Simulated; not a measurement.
# Ionisation energy and size from B⁺ to Tl⁺

How do ionisation energy and radius run along this set of elements? Each needs two runs, the species and its ion; the difference of their energies is the Δ-SCF value.

The numbers are computed with a radial shooting solver on a logarithmic mesh, Libxc functionals (Dirac Kohn-Sham, PBE, spin-unpolarised, spherical densities, finite nucleus), except any that are marked as measured or tabulated.

### 1 The system

```
species : B⁺, Al⁺, Ga⁺, In⁺, Tl⁺
runs    : 10, each species and its next ion
```

### 2 B⁺, [He] 2s2

Settings of this run:

```text
Z 5
configuration [He] 2s2
relativity Dirac
functional pbe,pbe
spin unpolarised
j_filling energy
nucleus finite rms 2.406 fm
c 137.035999084
```

### 3 B²⁺, [He] 2s1

Input: that of step 2 with these lines changed.

```diff
@@ -1,3 +1,3 @@
 Z 5
-configuration [He] 2s2
+configuration [He] 2s1
 relativity Dirac
```

### 4 Al⁺, [Ne] 3s2

Settings of this run:

```text
Z 13
configuration [Ne] 3s2
relativity Dirac
functional pbe,pbe
spin unpolarised
j_filling energy
nucleus finite rms 3.061 fm
c 137.035999084
```

### 5 Al²⁺, [Ne] 3s1

Input: that of step 4 with these lines changed.

```diff
@@ -1,3 +1,3 @@
 Z 13
-configuration [Ne] 3s2
+configuration [Ne] 3s1
 relativity Dirac
```

### 6 Ga⁺, [Ar] 3d10 4s2

Settings of this run:

```text
Z 31
configuration [Ar] 3d10 4s2
relativity Dirac
functional pbe,pbe
spin unpolarised
j_filling energy
nucleus finite rms 3.9973 fm
c 137.035999084
```

### 7 Ga²⁺, [Ar] 3d10 4s1

Input: that of step 6 with these lines changed.

```diff
@@ -1,3 +1,3 @@
 Z 31
-configuration [Ar] 3d10 4s2
+configuration [Ar] 3d10 4s1
 relativity Dirac
```

### 8 In⁺, [Kr] 4d10 5s2

Settings of this run:

```text
Z 49
configuration [Kr] 4d10 5s2
relativity Dirac
functional pbe,pbe
spin unpolarised
j_filling energy
nucleus finite rms 4.6156 fm
c 137.035999084
```

### 9 In²⁺, [Kr] 4d10 5s1

Input: that of step 8 with these lines changed.

```diff
@@ -1,3 +1,3 @@
 Z 49
-configuration [Kr] 4d10 5s2
+configuration [Kr] 4d10 5s1
 relativity Dirac
```

### 10 Tl⁺, [Hg]

Settings of this run:

```text
Z 81
configuration [Hg]
relativity Dirac
functional pbe,pbe
spin unpolarised
j_filling energy
nucleus finite rms 5.4759 fm
c 137.035999084
```

### 11 Tl²⁺, [Xe] 4f14 5d10 6s1

Input: that of step 10 with these lines changed.

```diff
@@ -1,3 +1,3 @@
 Z 81
-configuration [Hg]
+configuration [Xe] 4f14 5d10 6s1
 relativity Dirac
```

Q: Predict the outcome of this session. Wanted: for each run, species; configuration; Δ-SCF; NIST; −ε(HOMO); its level; widest level; its <r>.

The runs gave:

```tsv
species	configuration	Δ-SCF (eV)	NIST (eV)	−ε(HOMO) (eV)	its level	widest level	its <r> (bohr)
B⁺	[He] 2s2	25.422	25.155 (exp.)	19.511	2s1/2	2s1/2	1.78
Al⁺	[Ne] 3s2	19.225	18.829 (exp.)	14.810	3s1/2	3s1/2	2.38
Ga⁺	[Ar] 3d10 4s2	21.128	20.515 (exp.)	16.330	4s1/2	4s1/2	2.22
In⁺	[Kr] 4d10 5s2	19.235	18.870 (exp.)	14.923	5s1/2	5s1/2	2.48
Tl⁺	[Hg]	20.775	20.428 (exp.)	16.302	6s1/2	6s1/2	2.39
```

In words: Reference values: NIST Atomic Spectra Database, measured. By these runs, which need not match the measured order, B⁺ holds its electron most tightly (25.422 eV) and Al⁺ least (19.225 eV); the widest outer orbital is the 5s1/2 of In⁺. The Δ-SCF values miss the measured or semi-empirical entries by +2.0 % in the signed mean; the largest miss is +3.0 % (Ga⁺). Spin polarisation and multiplet splitting are left out, so open shells lie too high by an amount that depends on their filling.

**Sources of the measured values.**

From NIST Atomic Spectra Database: ionisation energy of B⁺ 25.1548 eV; ionisation energy of Al⁺ 18.8285 eV; ionisation energy of Ga⁺ 20.5151 eV; ionisation energy of In⁺ 18.8704 eV; ionisation energy of Tl⁺ 20.4283 eV.

Cost: 10 timed runs behind this took 0.03 to 0.18 s of wall time each (median 0.1 s), on one thread (processor not recorded).
